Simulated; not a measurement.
**BrFH₃NOSi: Born-Oppenheimer dynamics**

What does BrFH₃NOSi do in its first 25 fs with a Langevin thermostat, with the temperature set to 500 K?

Program: an electronic-structure code, Gaussian basis. Level of theory: PBE/def2-SVP with D3(BJ) dispersion. These are calculated values, not measurements.

### 1 Structure used throughout

An earlier PBE0-D4 in a triple-zeta def2 set relaxation fixed the geometry.

8 atoms, charge 0, spin multiplicity 1.

Atoms are counted from 1 here; the program's logs count them from 0.

Bond lengths: N1–Si2 1.691 Å, N1–H6 1.007 Å, N1–H7 1.008 Å, Si2–O3 1.621 Å, Si2–F4 1.587 Å, Si2–Br5 2.203 Å, O3–H8 0.960 Å. Angles: Si2–N1–H6 119.8°, Si2–N1–H7 119.2°, H6–N1–H7 111.3°, N1–Si2–O3 111.5°, N1–Si2–F4 105.4°, N1–Si2–Br5 116.4°, O3–Si2–F4 112.4°, O3–Si2–Br5 104.7°, F4–Si2–Br5 106.5°, Si2–O3–H8 116.3°.

Coordinates:

```xyz
8
charge 0, multiplicity 1
N    -1.1361    0.0148    0.4118
Si    0.3614    0.1183   -0.3673
O     1.4779   -0.8013    0.3652
F     0.0912   -0.3345   -1.8637
Br    1.2716    2.1214   -0.4755
H    -1.2135    0.2652    1.3845
H    -1.9727    0.2560   -0.0959
H     1.2126   -1.6973    0.5852
```

### 2 The run

The input, in.yaml:

```yaml
crystal:
  periodic: [false, false, false]
  atoms:
    - {symbol: N, position_ang: [-1.136136, 0.014838, 0.411751]}
    - {symbol: Si, position_ang: [0.361375, 0.118327, -0.367318]}
    - {symbol: O, position_ang: [1.477856, -0.801264, 0.365235]}
    - {symbol: F, position_ang: [0.091193, -0.334463, -1.863717]}
    - {symbol: Br, position_ang: [1.271588, 2.121401, -0.475509]}
    - {symbol: H, position_ang: [-1.213490, 0.265234, 1.384538]}
    - {symbol: H, position_ang: [-1.972677, 0.256037, -0.095934]}
    - {symbol: H, position_ang: [1.212592, -1.697309, 0.585155]}
basis:
  gaussian: {orbitals: def2-SVP}
hamiltonian: {xc: {name: PBE}, dispersion: d3bj}
md: {timestep: 0.5 fs, n_steps: 50, ensemble: nvt_langevin, temperature: 500, initial_velocities: maxwell_boltzmann, friction: 0.01, seed: 172}
```

Started as:

```
$ dft run in.yaml --threads 4 --pin off --events-out ev --progress --plain --max-ram 10444MiB
```

Output (excerpt; [...] marks lines left out):

```text
Functional definition: PBE
  name "PBE"
  cite "Perdew, Burke & Ernzerhof, Phys. Rev. Lett. 77, 3865 (1996) doi:10.1103/PhysRevLett.77.3865"
  parent pbe
[...]
1178 factors; their error is unknown
[...]
mean field -84194.77032949 eV, -3094.1007403436 hartree, gradient 2.0e-5 eV, S^2 0.000000; 0 other end points of the search recorded, 0 dependent functions left out
[...]
reference -84194.77036075 eV, -3094.1007414924 hartree; 38, 38 occupied and 69, 69 virtual orbitals, 1178 factors
md step     0: t =     0.00 fs  T =   437.5 K  F+E_penalty+E_count = -84194.95273319 eV  E_kin = 0.452410 eV  (27 SCF iters)
[...]
md step    12: t =     6.00 fs  T =   403.8 K  F+E_penalty+E_count = -84194.85611167 eV  E_kin = 0.417567 eV  (29 SCF iters)
[...]
md step    24: t =    12.00 fs  T =   290.3 K  F+E_penalty+E_count = -84194.77344919 eV  E_kin = 0.300234 eV  (30 SCF iters)
[...]
md step    36: t =    18.00 fs  T =   248.8 K  F+E_penalty+E_count = -84194.77790775 eV  E_kin = 0.257299 eV  (29 SCF iters)
[...]
md step    48: t =    24.00 fs  T =   279.4 K  F+E_penalty+E_count = -84194.75508267 eV  E_kin = 0.288890 eV  (30 SCF iters)
[...]
md step    49: t =    24.50 fs  T =   283.2 K  F+E_penalty+E_count = -84194.75886645 eV  E_kin = 0.292872 eV  (30 SCF iters)
[...]
md step    50: t =    25.00 fs  T =   277.3 K  F+E_penalty+E_count = -84194.76024504 eV  E_kin = 0.286722 eV  (28 SCF iters)
Total energy: -84194.76027677 eV, -3094.1003709131 hartree
Atom 0 at    -1.109503     0.068417     0.499975 Å, force    -0.986801    -0.229617     0.163467 eV/Å
Atom 1 at     0.357029     0.109808    -0.368338 Å, force     0.490775    -1.057806    -0.673910 eV/Å
Atom 2 at     1.411945    -0.989909     0.332794 Å, force     0.332356     0.567394    -0.249061 eV/Å
Atom 3 at     0.190436    -0.330263    -1.983428 Å, force    -0.202598     0.440336     1.581145 eV/Å
Atom 4 at     1.219409     2.171974    -0.451309 Å, force     0.082841    -0.330569     0.063810 eV/Å
Atom 5 at    -1.191623     0.107543     1.532053 Å, force     0.216851     0.062585    -0.706724 eV/Å
Atom 6 at    -2.011861    -0.149100     0.054785 Å, force     0.307520     0.193657     0.106509 eV/Å
Atom 7 at     1.100725    -1.671709     0.957907 Å, force    -0.240944     0.354021    -0.285237 eV/Å
Dipole moment:    -0.542576    -0.316744     0.603449 e Å
```

It took 53 s on 4 threads of Arm Neoverse V1, shared host.

### 3 Frames and traces

Every 4 steps, with energies from the start:

| time (fs) | T (K) | potential (meV) | Si2–F4 (Å) |
| --- | --- | --- | --- |
| 0.0 | 438 | 0.0 | 1.587 |
| 2.0 | 479 | 18.3 | 1.596 |
| 4.0 | 434 | 70.9 | 1.611 |
| 6.0 | 404 | 96.6 | 1.626 |
| 8.0 | 405 | 158.6 | 1.639 |
| 10.0 | 350 | 151.5 | 1.653 |
| 12.0 | 290 | 179.3 | 1.663 |
| 14.0 | 267 | 164.2 | 1.670 |
| 16.0 | 291 | 159.6 | 1.675 |
| 18.0 | 249 | 174.8 | 1.681 |
| 20.0 | 304 | 154.3 | 1.682 |
| 22.0 | 290 | 188.2 | 1.683 |
| 24.0 | 279 | 197.7 | 1.684 |

Positions (Å) and forces (eV/Å) at 25.0 fs:

```xyz
8

N    -1.110    0.068    0.500   -0.987   -0.230    0.163
Si    0.357    0.110   -0.368    0.491   -1.058   -0.674
O     1.412   -0.990    0.333    0.332    0.567   -0.249
F     0.190   -0.330   -1.983   -0.203    0.440    1.581
Br    1.219    2.172   -0.451    0.083   -0.331    0.064
H    -1.192    0.108    1.532    0.217    0.063   -0.707
H    -2.012   -0.149    0.055    0.308    0.194    0.107
H     1.101   -1.672    0.958   -0.241    0.354   -0.285
```

### 4 Outcome

```
                         quantity                          value
                           length             50 steps of 0.5 fs
temperature, first and last frame                     438, 277 K
         temperature, second half  mean 281 K, from 241 to 304 K
           swing of the potential                        210 meV
                  range of Si2–F4               1.587 to 1.684 Å
```

In words: From 438 K at the start the temperature swings between 241 and 479 K: with 8 atoms it has no steady value yet; starting near a minimum, about half of the kinetic energy flows into the potential. The first value differs from the one set because the log counts other degrees of freedom than the draw of velocities did. Si2–F4 swings most, by 0.10 Å; no bond breaks. A run of 25 fs gives no averages.
